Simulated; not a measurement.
# The series with 47 electrons, Ag to Cf⁵¹⁺, part 2 of 2

Aim: how levels and radii change as the nucleus grows at a fixed number of electrons, all in [Kr] 4d10 5s1.

The radial solver; Dirac Kohn-Sham, PBEsol, spin-unpolarised, spherical densities, finite nucleus. In the logs a row gives level, spin channel, occupation and eigenvalue; Etot, Ekin, Encl (electron-nucleus), Eh (Hartree) and Exc are energies, all in hartree; err is the last residual, it the number of iterations. The steps go on from the part before.

**11. W²⁷⁺**

Input:

```text
Z 74
configuration [Kr] 4d10 5s1 5p0 6s0
relativity Dirac
functional pbe_sol,pbe_sol
spin unpolarised
j_filling average
nucleus finite rms 5.3658 fm
c 137.035999084
```

Standard output:

```text
1s1/2   1   2.0000       -2582.25376011
2s1/2   1   2.0000        -473.78620669
2p1/2   1   2.0000        -454.60226221
2p3/2   1   4.0000        -404.97717919
3s1/2   1   2.0000        -135.73189446
3p1/2   1   2.0000        -127.21845949
3p3/2   1   4.0000        -116.41263418
3d3/2   1   4.0000        -102.06785810
3d5/2   1   6.0000         -99.72470269
4s1/2   1   2.0000         -52.38922337
4p1/2   1   2.0000         -48.78959677
4p3/2   1   4.0000         -45.80788771
4d3/2   1   4.0000         -39.88338764
4d5/2   1   6.0000         -39.27351832
5s1/2   1   1.0000         -26.82648684
5p1/2   1   0.0000         -25.25335563
5p3/2   1   0.0000         -24.18786398
6s1/2   1   0.0000         -16.47069797
Etot -15820.217547195582
Ekin 17863.259326798296
Encl -37863.22820298571
Eh 4462.6003972338385
Exc -282.849068242007
err 1.499644749192478e-09
it 14
```

5s1/2 is the highest filled level (-729.99 eV).

**12. Ir³⁰⁺**

Input:

```text
Z 77
configuration [Kr] 4d10 5s1 5p0 6s0
relativity Dirac
functional pbe_sol,pbe_sol
spin unpolarised
j_filling average
nucleus finite rms 5.4032 fm
c 137.035999084
```

Standard output:

```text
1s1/2   1   2.0000       -2831.46528689
2s1/2   1   2.0000        -528.50834495
2p1/2   1   2.0000        -508.04923715
2p3/2   1   4.0000        -448.33839232
3s1/2   1   2.0000        -154.85285029
3p1/2   1   2.0000        -145.72738538
3p3/2   1   4.0000        -132.53776635
3d3/2   1   4.0000        -117.30009327
3d5/2   1   6.0000        -114.45650668
4s1/2   1   2.0000         -61.36830180
4p1/2   1   2.0000         -57.45747477
4p3/2   1   4.0000         -53.72485235
4d3/2   1   4.0000         -47.32827783
4d5/2   1   6.0000         -46.56200084
5s1/2   1   1.0000         -31.95301448
5p1/2   1   0.0000         -30.21119407
5p3/2   1   0.0000         -28.83905631
6s1/2   1   0.0000         -19.78105682
Etot -17399.974074382593
Ekin 19885.45618147224
Encl -41710.97871269482
Eh 4724.589195563583
Exc -299.0407387235939
err 1.4779948396111292e-09
it 14
```

The top filled level is 5s1/2, -869.49 eV.

**13. Hg³³⁺**

Input:

```text
Z 80
configuration [Kr] 4d10 5s1 5p0 6s0
relativity Dirac
functional pbe_sol,pbe_sol
spin unpolarised
j_filling average
nucleus finite rms 5.4648 fm
c 137.035999084
```

Standard output:

```text
1s1/2   1   2.0000       -3095.91699659
2s1/2   1   2.0000        -587.31870619
2p1/2   1   2.0000        -565.53500798
2p3/2   1   4.0000        -494.07260818
3s1/2   1   2.0000        -175.50285124
3p1/2   1   2.0000        -165.74369374
3p3/2   1   4.0000        -149.74809832
3d3/2   1   4.0000        -133.60541832
3d5/2   1   6.0000        -130.18373914
4s1/2   1   2.0000         -71.10650450
4p1/2   1   2.0000         -66.87470694
4p3/2   1   4.0000         -62.24635656
4d3/2   1   4.0000         -55.37369438
4d5/2   1   6.0000         -54.42326445
5s1/2   1   1.0000         -37.53178919
5p1/2   1   0.0000         -35.61698433
5p3/2   1   0.0000         -33.87486348
6s1/2   1   0.0000         -23.39309527
Etot -19071.406528543863
Ekin 22080.96195964498
Encl -45826.514276596674
Eh 4989.7248271909475
Exc -315.5790387831189
err 1.4488853399004046e-09
it 14
```

Highest occupied level: 5s1/2 at -1021.3 eV.

**14. Bi³⁶⁺**

Input:

```text
Z 83
configuration [Kr] 4d10 5s1 5p0 6s0
relativity Dirac
functional pbe_sol,pbe_sol
spin unpolarised
j_filling average
nucleus finite rms 5.5211 fm
c 137.035999084
```

Standard output:

```text
1s1/2   1   2.0000       -3376.42757721
2s1/2   1   2.0000        -650.46923024
2p1/2   1   2.0000        -627.30958794
2p3/2   1   4.0000        -542.19037232
3s1/2   1   2.0000        -197.75301277
3p1/2   1   2.0000        -187.33736556
3p3/2   1   4.0000        -168.05030694
3d3/2   1   4.0000        -150.98996854
3d5/2   1   6.0000        -146.90450890
4s1/2   1   2.0000         -81.62989535
4p1/2   1   2.0000         -77.06679609
4p3/2   1   4.0000         -71.37551020
4d3/2   1   4.0000         -64.02233855
4d5/2   1   6.0000         -62.85682589
5s1/2   1   1.0000         -43.57455386
5p1/2   1   0.0000         -41.48212335
5p3/2   1   0.0000         -39.29665675
6s1/2   1   0.0000         -27.31290695
Etot -20838.031641078353
Ekin 24467.588162036816
Encl -50231.50881300197
Eh 5258.395439880405
Exc -332.50642999360275
err 1.2357337975045642e-09
it 14
```

Highest occupied level: 5s1/2 at -1185.7 eV.

**15. Rn³⁹⁺**

Input:

```text
Z 86
configuration [Kr] 4d10 5s1 5p0 6s0
relativity Dirac
functional pbe_sol,pbe_sol
spin unpolarised
j_filling average
nucleus finite rms 5.6915 fm
c 137.035999084
```

Standard output:

```text
1s1/2   1   2.0000       -3673.79345395
2s1/2   1   2.0000        -718.22731440
2p1/2   1   2.0000        -693.65934913
2p3/2   1   4.0000        -592.70372287
3s1/2   1   2.0000        -221.67994113
3p1/2   1   2.0000        -210.58867377
3p3/2   1   4.0000        -187.45214998
3d3/2   1   4.0000        -169.46090330
3d5/2   1   6.0000        -164.61745877
4s1/2   1   2.0000         -92.96695816
4p1/2   1   2.0000         -88.06309153
4p3/2   1   4.0000         -81.11605296
4d3/2   1   4.0000         -73.27754855
4d5/2   1   6.0000         -71.86262515
5s1/2   1   1.0000         -50.09432011
5p1/2   1   0.0000         -47.81984626
5p3/2   1   0.0000         -45.10623061
6s1/2   1   0.0000         -31.54735810
Etot -22703.49598235549
Ekin 27064.087689212458
Encl -54948.70704066138
Eh 5530.989804324938
Exc -349.8664352315081
err 1.0677597319013008e-09
it 14
```

The top filled level is 5s1/2, -1363.1 eV.

**16. Ac⁴²⁺**

Input:

```text
Z 89
configuration [Kr] 4d10 5s1 5p0 6s0
relativity Dirac
functional pbe_sol,pbe_sol
spin unpolarised
j_filling average
nucleus finite rms 5.6697 fm
c 137.035999084
```

Standard output:

```text
1s1/2   1   2.0000       -3989.33937847
2s1/2   1   2.0000        -790.96564749
2p1/2   1   2.0000        -764.91772151
2p3/2   1   4.0000        -645.62281598
3s1/2   1   2.0000        -247.38675979
3p1/2   1   2.0000        -235.59077836
3p3/2   1   4.0000        -207.96135313
3d3/2   1   4.0000        -189.02536844
3d5/2   1   6.0000        -183.32077000
4s1/2   1   2.0000        -105.15494898
4p1/2   1   2.0000         -99.89756691
4p3/2   1   4.0000         -91.47193919
4d3/2   1   4.0000         -83.14291805
4d5/2   1   6.0000         -81.44065321
5s1/2   1   1.0000         -57.10781468
5p1/2   1   0.0000         -54.64552290
5p3/2   1   0.0000         -51.30560787
6s1/2   1   0.0000         -36.10527513
Etot -24673.005056783404
Ekin 29900.241509677064
Encl -60013.52080083146
Eh 5807.9988819453265
Exc -367.724647574339
err 1.507438354398868e-08
it 13
```

Highest occupied level: 5s1/2 at -1554.0 eV.

**17. U⁴⁵⁺**

Input:

```text
Z 92
configuration [Kr] 4d10 5s1 5p0 6s0
relativity Dirac
functional pbe_sol,pbe_sol
spin unpolarised
j_filling average
nucleus finite rms 5.8571 fm
c 137.035999084
```

Standard output:

```text
1s1/2   1   2.0000       -4323.75143270
2s1/2   1   2.0000        -868.98012975
2p1/2   1   2.0000        -841.46517306
2p3/2   1   4.0000        -700.96284520
3s1/2   1   2.0000        -274.96059192
3p1/2   1   2.0000        -262.44980668
3p3/2   1   4.0000        -229.58771584
3d3/2   1   4.0000        -209.69245943
3d5/2   1   6.0000        -203.01398645
4s1/2   1   2.0000        -118.22701668
4p1/2   1   2.0000        -112.60893329
4p3/2   1   4.0000        -102.44802750
4d3/2   1   4.0000         -93.62290623
4d5/2   1   6.0000         -91.59151649
5s1/2   1   1.0000         -64.63048610
5p1/2   1   0.0000         -61.97669979
5p3/2   1   0.0000         -57.89729223
6s1/2   1   0.0000         -40.99496580
Etot -26750.390598244132
Ekin 32996.37995982119
Encl -65450.467035589536
Eh 6089.8230101022245
Exc -386.12653257801173
err 1.2056787050949915e-08
it 13
```

5s1/2 is the highest filled level (-1758.7 eV).

**18. Am⁴⁸⁺**

Input:

```text
Z 95
configuration [Kr] 4d10 5s1 5p0 6s0
relativity Dirac
functional pbe_sol,pbe_sol
spin unpolarised
j_filling average
nucleus finite rms 5.9048 fm
c 137.035999084
```

Standard output:

```text
1s1/2   1   2.0000       -4678.84465740
2s1/2   1   2.0000        -952.78098168
2p1/2   1   2.0000        -923.75552128
2p3/2   1   4.0000        -758.73344138
3s1/2   1   2.0000        -304.54122079
3p1/2   1   2.0000        -291.29135908
3p3/2   1   4.0000        -252.33977583
3d3/2   1   4.0000        -231.47010825
3d5/2   1   6.0000        -223.69508405
4s1/2   1   2.0000        -132.23323410
4p1/2   1   2.0000        -126.24262008
4p3/2   1   4.0000        -114.04892679
4d3/2   1   4.0000        -104.72179796
4d5/2   1   6.0000        -102.31544878
5s1/2   1   1.0000         -72.68473531
5p1/2   1   0.0000         -69.83390265
5p3/2   1   0.0000         -64.88379220
6s1/2   1   0.0000         -46.22829401
Etot -28942.681400816167
Ekin 36396.629195533984
Encl -71311.23092992464
Eh 6377.084982345623
Exc -405.1646487711344
err 9.684805655596951e-09
it 13
```

Highest occupied level: 5s1/2 at -1977.9 eV.

**19. Cf⁵¹⁺**

Input:

```text
Z 98
configuration [Kr] 4d10 5s1 5p0 6s0
relativity Dirac
functional pbe_sol,pbe_sol
spin unpolarised
j_filling average
nucleus finite rms 5.8435 fm
c 137.035999084
```

Standard output:

```text
1s1/2   1   2.0000       -5056.29097669
2s1/2   1   2.0000       -1042.89662365
2p1/2   1   2.0000       -1012.32145527
2p3/2   1   4.0000        -818.94622482
3s1/2   1   2.0000        -336.27534693
3p1/2   1   2.0000        -322.26200302
3p3/2   1   4.0000        -276.22714047
3d3/2   1   4.0000        -254.36725811
3d5/2   1   6.0000        -245.36249853
4s1/2   1   2.0000        -147.22676159
4p1/2   1   2.0000        -140.85137400
4p3/2   1   4.0000        -126.27977842
4d3/2   1   4.0000        -116.44440127
4d5/2   1   6.0000        -113.61296025
5s1/2   1   1.0000         -81.29455974
5p1/2   1   0.0000         -78.24089101
5p3/2   1   0.0000         -72.26792078
6s1/2   1   0.0000         -51.81802753
Etot -31256.930865952945
Ekin 40147.08221940888
Encl -77649.50171340091
Eh 6670.4221799688485
Exc -424.9335519297665
err 7.812724124309265e-09
it 13
```

The top filled level is 5s1/2, -2212.1 eV.

**20. All runs together**

What follows sums up all 2 parts.

```tsv
ion	E (hartree)	ε(4p1/2) (eV)	ε(4p3/2) (eV)	ε(4d3/2) (eV)	ε(4d5/2) (eV)	ε(5s1/2) (eV)	<r>(5s1/2) (bohr)
Ag	-5314.59831	-62.008	-56.899	-7.793	-7.235	-4.422	3.134
Sn³⁺	-6174.18104	-124.30	-116.69	-55.682	-54.617	-35.953	2.112
I⁶⁺	-7107.53068	-209.25	-198.18	-124.85	-123.07	-81.644	1.694
Ba⁹⁺	-8115.5829	-313.57	-297.90	-212.16	-209.42	-139.59	1.436
Pr¹²⁺	-9199.6194	-436.38	-414.78	-316.58	-312.60	-209.21	1.254
Sm¹⁵⁺	-10361.1200	-577.45	-548.34	-437.66	-432.08	-290.30	1.117
Tb¹⁸⁺	-11601.8955	-736.84	-698.36	-575.15	-567.57	-382.83	1.008
Er²¹⁺	-12923.7774	-914.77	-864.74	-728.94	-718.91	-486.86	0.9195
Lu²⁴⁺	-14329.0424	-1111.6	-1047.4	-898.98	-885.97	-602.52	0.8452
W²⁷⁺	-15820.2175	-1327.6	-1246.5	-1085.3	-1068.7	-729.99	0.7818
Ir³⁰⁺	-17399.9741	-1563.5	-1461.9	-1287.9	-1267.0	-869.49	0.7270
Hg³³⁺	-19071.4065	-1819.8	-1693.8	-1506.8	-1480.9	-1021.3	0.6791
Bi³⁶⁺	-20838.0316	-2097.1	-1942.2	-1742.1	-1710.4	-1185.7	0.6366
Rn³⁹⁺	-22703.4960	-2396.3	-2207.3	-1994.0	-1955.5	-1363.1	0.5987
Ac⁴²⁺	-24673.0051	-2718.4	-2489.1	-2262.4	-2216.1	-1554.0	0.5646
U⁴⁵⁺	-26750.3906	-3064.2	-2787.8	-2547.6	-2492.3	-1758.7	0.5336
Am⁴⁸⁺	-28942.6814	-3435.2	-3103.4	-2849.6	-2784.1	-1977.9	0.5054
Cf⁵¹⁺	-31256.9309	-3832.8	-3436.2	-3168.6	-3091.6	-2212.1	0.4795
```

In words: Between Ag and Cf⁵¹⁺, 5s1/2 binds 500 times more strongly and its mean radius falls by a factor 6.54. The order of these tabulated levels, which need not hold every outer shell, does not change along the series. The configuration is held, so it need not be the ground state of every ion.

Run times: 18 timed runs behind this took 0.1 to 0.12 s of wall time each (median 0.11 s), on one thread (processor not recorded).
